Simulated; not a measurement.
**Cl2H3NbO3: single points with varied inputs**

Aim: run Cl2H3NbO3 under a spread of inputs, and see what each costs and gives.

The runs use an electronic-structure code, Gaussian basis; the settings change from run to run.

## Step 1: The geometry

The geometry comes from an earlier relaxation with PBE0-D4 in a triple-zeta def2 set; it is a stationary point, not always the lowest conformer. Nb takes a core potential in def2 sets; no spin-orbit term is included.

SMILES `[OH][Nb]([OH])([OH])([Cl])[Cl]`, 9 atoms, charge 0, spin multiplicity 1.

Atoms are counted from 1 here; the program's logs count them from 0.

Bond lengths: O1–Nb2 1.878 Å, O1–H7 0.962 Å, Nb2–O3 1.869 Å, Nb2–O4 1.872 Å, Nb2–Cl5 2.338 Å, Nb2–Cl6 2.356 Å, O3–H8 0.961 Å, O4–H9 0.958 Å. Angles: Nb2–O1–H7 121.7°, O1–Nb2–O3 114.9°, O1–Nb2–O4 92.2°, O1–Nb2–Cl5 124.8°, O1–Nb2–Cl6 88.9°, O3–Nb2–O4 94.9°, O3–Nb2–Cl5 120.2°, O3–Nb2–Cl6 92.1°, O4–Nb2–Cl5 86.1°, O4–Nb2–Cl6 171.7°, Cl5–Nb2–Cl6 86.5°, Nb2–O3–H8 125.6°, Nb2–O4–H9 143.0°.

## Step 2: B2PLYP/def2-SVP

This run has atoms shaken by 0.03 Å.

in.yaml reads:

```yaml
crystal:
  periodic: [false, false, false]
  atoms:
    - {symbol: O, position_ang: [1.708519, -0.323105, 0.252734]}
    - {symbol: Nb, position_ang: [0.016291, 0.204991, 0.003318]}
    - {symbol: O, position_ang: [-1.186525, -0.602359, 1.190805]}
    - {symbol: O, position_ang: [-0.249902, -1.004218, -1.404141]}
    - {symbol: Cl, position_ang: [-0.718835, 1.854850, -1.342849]}
    - {symbol: Cl, position_ang: [0.445454, 1.988794, 1.629559]}
    - {symbol: H, position_ang: [2.398697, 0.089795, 0.910595]}
    - {symbol: H, position_ang: [-1.778771, -1.357822, 1.016349]}
    - {symbol: H, position_ang: [-0.520262, -0.985507, -2.258186]}
basis:
  gaussian: {orbitals: def2-SVP}
hamiltonian: {xc: {name: B2PLYP}}
output: {forces: true}
```

Command:

```sh
dft run in.yaml --threads 4 --pin off --events-out ev --progress --plain --max-ram 11315MiB
```

What it wrote:

```text
Functional definition: B2PLYP
  name "B2PLYP"
  cite "Grimme, J. Chem. Phys. 124, 034108 (2006) doi:10.1063/1.2148954"
  cite "Becke, Phys. Rev. A 38, 3098 (1988) doi:10.1103/PhysRevA.38.3098"
  cite "Lee, Yang & Parr, Phys. Rev. B 37, 785 (1988) doi:10.1103/PhysRevB.37.785"
  parameter a = 0.53
  parameter c = 0.27
  exchange = (1 - a)*b88_x + a*exact_x
  correlation = (1 - c)*lyp_c + c*(mp2_os + mp2_ss)
1185 factors; integrals over basis functions are off by at most 1.0e-3 eV
mean field evaluation 1: about -32740.2761 eV, gradient 7.9e1 eV
mean field evaluation 2: about -32740.5978 eV, gradient 8.0e1 eV
mean field evaluation 4: about -32751.6720 eV, gradient 1.6e1 eV
mean field evaluation 8: about -32752.2700 eV, gradient 2.2e0 eV
mean field evaluation 16: about -32752.2802 eV, gradient 1.8e-3 eV
mean field -32752.28015908 eV, -1203.6240955535 hartree, gradient 4.1e-6 eV, S^2 0.000000; 0 other end points of the search recorded, 0 dependent functions left out
13 core orbitals not correlated: weight in the atoms' cores, before any rotation towards them, 1.000 or more for the frozen orbitals, at most 0.000 for the correlated occupied ones
reference -32752.28036880 eV, -1203.6241032606 hartree; 24, 24 occupied and 87, 87 virtual orbitals, 1185 factors
second order -39.59612311 eV of doubles, -0.00000000 eV of singles
the calculation of the forces begins
Total energy: -32762.97132205 eV, -1204.0169885456 hartree
Atom 0 at     1.708519    -0.323105     0.252734 Å, force     5.007571     0.343235     2.255108 eV/Å
Atom 1 at     0.016291     0.204991     0.003318 Å, force    -2.168171     0.507275     1.382689 eV/Å
Atom 2 at    -1.186525    -0.602359     1.190805 Å, force    -0.547287    -0.547047     0.016938 eV/Å
Atom 3 at    -0.249902    -1.004218    -1.404141 Å, force     1.237462    -0.221313     3.898759 eV/Å
Atom 4 at    -0.718835     1.854850    -1.342849 Å, force    -0.537631     1.184639    -1.192465 eV/Å
Atom 5 at     0.445454     1.988794     1.629559 Å, force     0.037454    -0.369395    -0.228785 eV/Å
Atom 6 at     2.398697     0.089795     0.910595 Å, force    -1.869774    -1.148796    -1.799341 eV/Å
Atom 7 at    -1.778771    -1.357822     1.016349 Å, force     0.262615     0.331821     0.116310 eV/Å
Atom 8 at    -0.520262    -0.985507    -2.258186 Å, force    -1.422239    -0.080420    -4.449214 eV/Å
Dipole moment:     0.007324    -0.757128    -0.376795 e Å
```

Run time: 4.5 s. Hardware: 4 threads of Intel Xeon 6975P-C, shared host; peak memory 0.37 GiB.

Largest force 5.503 eV/Å, dipole 4.06 D.

## Step 3: BLYP/def2-TZVP

This run has coordinates scaled by 0.96, finite nuclei, high accuracy.

in.yaml reads:

```yaml
crystal:
  periodic: [false, false, false]
  atoms:
    - {symbol: O, position_ang: [1.711522, -0.309863, 0.254306]}
    - {symbol: Nb, position_ang: [0.000132, 0.221150, 0.058910]}
    - {symbol: O, position_ang: [-1.169342, -0.574079, 1.163305]}
    - {symbol: O, position_ang: [-0.271578, -0.919925, -1.302144]}
    - {symbol: Cl, position_ang: [-0.689080, 1.825116, -1.351153]}
    - {symbol: Cl, position_ang: [0.394442, 1.884282, 1.540851]}
    - {symbol: H, position_ang: [2.279269, 0.095123, 0.859316]}
    - {symbol: H, position_ang: [-1.689563, -1.307333, 0.956816]}
    - {symbol: H, position_ang: [-0.480841, -0.958822, -2.196621]}
basis:
  gaussian: {orbitals: def2-TZVP, nuclear_model: gaussian}
hamiltonian: {xc: {name: BLYP}}
accuracy: high
```

The command is unchanged.

What it wrote:

```text
Functional definition: BLYP
  name "BLYP"
  cite "Becke, Phys. Rev. A 38, 3098 (1988) doi:10.1103/PhysRevA.38.3098"
  cite "Lee, Yang & Parr, Phys. Rev. B 37, 785 (1988) doi:10.1103/PhysRevB.37.785"
  parameter beta = 0.0042
  parameter a = 0.04918
  parameter b = 0.132
  parameter c = 0.2533
  parameter d = 0.349
  exchange = b88_x(beta = beta)
  correlation = lyp_c(a = a, b = b, c = c, d = d)
3962 factors; integrals over basis functions are off by at most 3.2e-8 eV
mean field evaluation 1: about -32771.7304 eV, gradient 1.2e2 eV
mean field evaluation 2: about -32528.6743 eV, gradient 3.5e2 eV
mean field evaluation 4: about -32788.9226 eV, gradient 4.9e1 eV
mean field evaluation 8: about -32794.2074 eV, gradient 1.1e0 eV
mean field evaluation 16: about -32794.2024 eV, gradient 5.0e-3 eV
mean field evaluation 32: about -32794.2024 eV, gradient 1.6e-8 eV
mean field -32794.20239591 eV, -1205.1647093410 hartree, gradient 4.6e-8 eV, S^2 0.000000; 0 other end points of the search recorded, 0 dependent functions left out
reference -32794.20246214 eV, -1205.1647117749 hartree; 37, 37 occupied and 188, 188 virtual orbitals, 3962 factors
Total energy: -32794.20246214 eV, -1205.1647117749 hartree
```

It took 7 s on 4 threads of Intel Xeon 6975P-C, shared host; peak memory 1.3 GiB.

## Step 4: CAM-B3LYP/STO-3G

This run has atoms shaken by 0.15 Å, the search for lower states set to full.

in.yaml reads:

```yaml
crystal:
  periodic: [false, false, false]
  atoms:
    - {symbol: O, position_ang: [2.032656, -0.228848, 0.287126]}
    - {symbol: Nb, position_ang: [0.118234, 0.014639, 0.055421]}
    - {symbol: O, position_ang: [-1.180625, -0.350010, 1.138299]}
    - {symbol: O, position_ang: [-0.407643, -0.844005, -1.487460]}
    - {symbol: Cl, position_ang: [-0.584782, 2.027733, -1.396349]}
    - {symbol: Cl, position_ang: [0.277648, 1.967822, 1.545539]}
    - {symbol: H, position_ang: [2.300379, -0.077335, 0.986005]}
    - {symbol: H, position_ang: [-1.652096, -1.393703, 1.060926]}
    - {symbol: H, position_ang: [-0.120504, -1.008714, -2.605025]}
basis:
  gaussian: {orbitals: STO-3G}
hamiltonian: {xc: {name: CAM-B3LYP}}
scf: {lower_state_search: full}
```

Launched as before.

What it wrote:

```text
Functional definition: CAM-B3LYP
  name "CAM-B3LYP"
  cite "Yanai, Tew & Handy, Chem. Phys. Lett. 393, 51 (2004) doi:10.1016/j.cplett.2004.06.011"
  cite "Iikura, Tsuneda, Yanai & Hirao, J. Chem. Phys. 115, 3540 (2001) doi:10.1063/1.1383587"
  cite "Becke, Phys. Rev. A 38, 3098 (1988) doi:10.1103/PhysRevA.38.3098"
  cite "Lee, Yang & Parr, Phys. Rev. B 37, 785 (1988) doi:10.1103/PhysRevB.37.785"
  cite "Vosko, Wilk & Nusair, Can. J. Phys. 58, 1200 (1980) doi:10.1139/p80-159"
  parameter alpha = 0.19
  parameter beta = 0.46
  parameter omega = 0.33/bohr
  parameter ac = 0.81
  # Exact exchange under (alpha + beta erf(omega r))/r, Becke's under what is left of 1/r.
  exchange = (1 - alpha - beta)*b88_x + beta*b88_x_sr(omega) + alpha*exact_x + beta*exact_x_lr(omega)
  correlation = (1 - ac)*vwn5_c + ac*lyp_c
799 factors; integrals over basis functions are off by at most 1.4e-4 eV
228 factors; integrals over basis functions are off by at most 1.2e-6 eV
mean field evaluation 1: about -132038.0711 eV, gradient 4.6e1 eV
mean field evaluation 2: about -132038.0241 eV, gradient 4.6e1 eV
mean field evaluation 4: about -132046.0546 eV, gradient 7.5e0 eV
mean field evaluation 8: about -132046.2052 eV, gradient 3.9e-1 eV
mean field evaluation 16: about -132046.2060 eV, gradient 5.2e-5 eV
mean field evaluation 32: about -132046.2059 eV, gradient 1.5e-1 eV
mean field -132046.20598660 eV, -4852.6085658745 hartree, gradient 5.2e-5 eV, S^2 0.000000; 2 other end points of the search recorded, 0 dependent functions left out
reference -132046.20609566 eV, -4852.6085698822 hartree; 51, 51 occupied and 12, 12 virtual orbitals, 799 factors
Total energy: -132046.20609566 eV, -4852.6085698822 hartree
```

It took 1.5 s on 4 threads of Intel Xeon 6975P-C, shared host.

## Step 5: B3LYP5/def2-mTZVPP

Options: atoms shaken by 0.15 Å, a grid of angular degree 11.

in.yaml reads:

```yaml
crystal:
  periodic: [false, false, false]
  atoms:
    - {symbol: O, position_ang: [1.572948, -0.271436, 0.075332]}
    - {symbol: Nb, position_ang: [-0.045584, 0.470055, 0.277763]}
    - {symbol: O, position_ang: [-1.038394, -0.571942, 1.084442]}
    - {symbol: O, position_ang: [-0.277264, -0.834829, -1.408326]}
    - {symbol: Cl, position_ang: [-0.822461, 1.808680, -1.490407]}
    - {symbol: Cl, position_ang: [0.518100, 1.836842, 1.614016]}
    - {symbol: H, position_ang: [2.359424, 0.212285, 0.540385]}
    - {symbol: H, position_ang: [-1.603194, -1.289241, 1.112034]}
    - {symbol: H, position_ang: [-0.515262, -0.795692, -2.529731]}
basis:
  gaussian: {orbitals: def2-mTZVPP, final_grid: {core_spheres: 5, valence_spheres: 4, degree: 11}}
hamiltonian: {xc: {name: B3LYP5}}
```

Launched as before.

What it wrote:

```text
Functional definition: B3LYP5
  name "B3LYP5"
  cite "Stephens, Devlin, Chabalowski & Frisch, J. Phys. Chem. 98, 11623 (1994) doi:10.1021/j100096a001"
  cite "Becke, Phys. Rev. A 38, 3098 (1988) doi:10.1103/PhysRevA.38.3098"
  cite "Lee, Yang & Parr, Phys. Rev. B 37, 785 (1988) doi:10.1103/PhysRevB.37.785"
  cite "Vosko, Wilk & Nusair, Can. J. Phys. 58, 1200 (1980) doi:10.1139/p80-159"
  parameter a0 = 0.2
  parameter ax = 0.72
  parameter ac = 0.81
  exchange = (1 - a0 - ax)*slater_x + ax*b88_x + a0*exact_x
  correlation = (1 - ac)*vwn5_c + ac*lyp_c
1527 factors; their error is unknown
mean field evaluation 1: about -32766.3943 eV, gradient 1.1e2 eV
mean field evaluation 2: about -32536.1251 eV, gradient 2.9e2 eV
mean field evaluation 4: about -32783.6938 eV, gradient 2.1e1 eV
mean field evaluation 8: about -32784.5928 eV, gradient 2.1e-1 eV
mean field evaluation 16: about -32784.7309 eV, gradient 4.8e-2 eV
mean field -32784.73091175 eV, -1204.8166387182 hartree, gradient 4.0e-5 eV, S^2 0.000000; 0 other end points of the search recorded, 0 dependent functions left out
reference -32784.73120417 eV, -1204.8166494643 hartree; 37, 37 occupied and 137, 137 virtual orbitals, 1527 factors
Total energy: -32784.73120417 eV, -1204.8166494643 hartree
```

It took 1.5 s on 4 threads of Intel Xeon 6975P-C, shared host; peak memory 0.46 GiB.

(Part 1 of 2 ends here.)
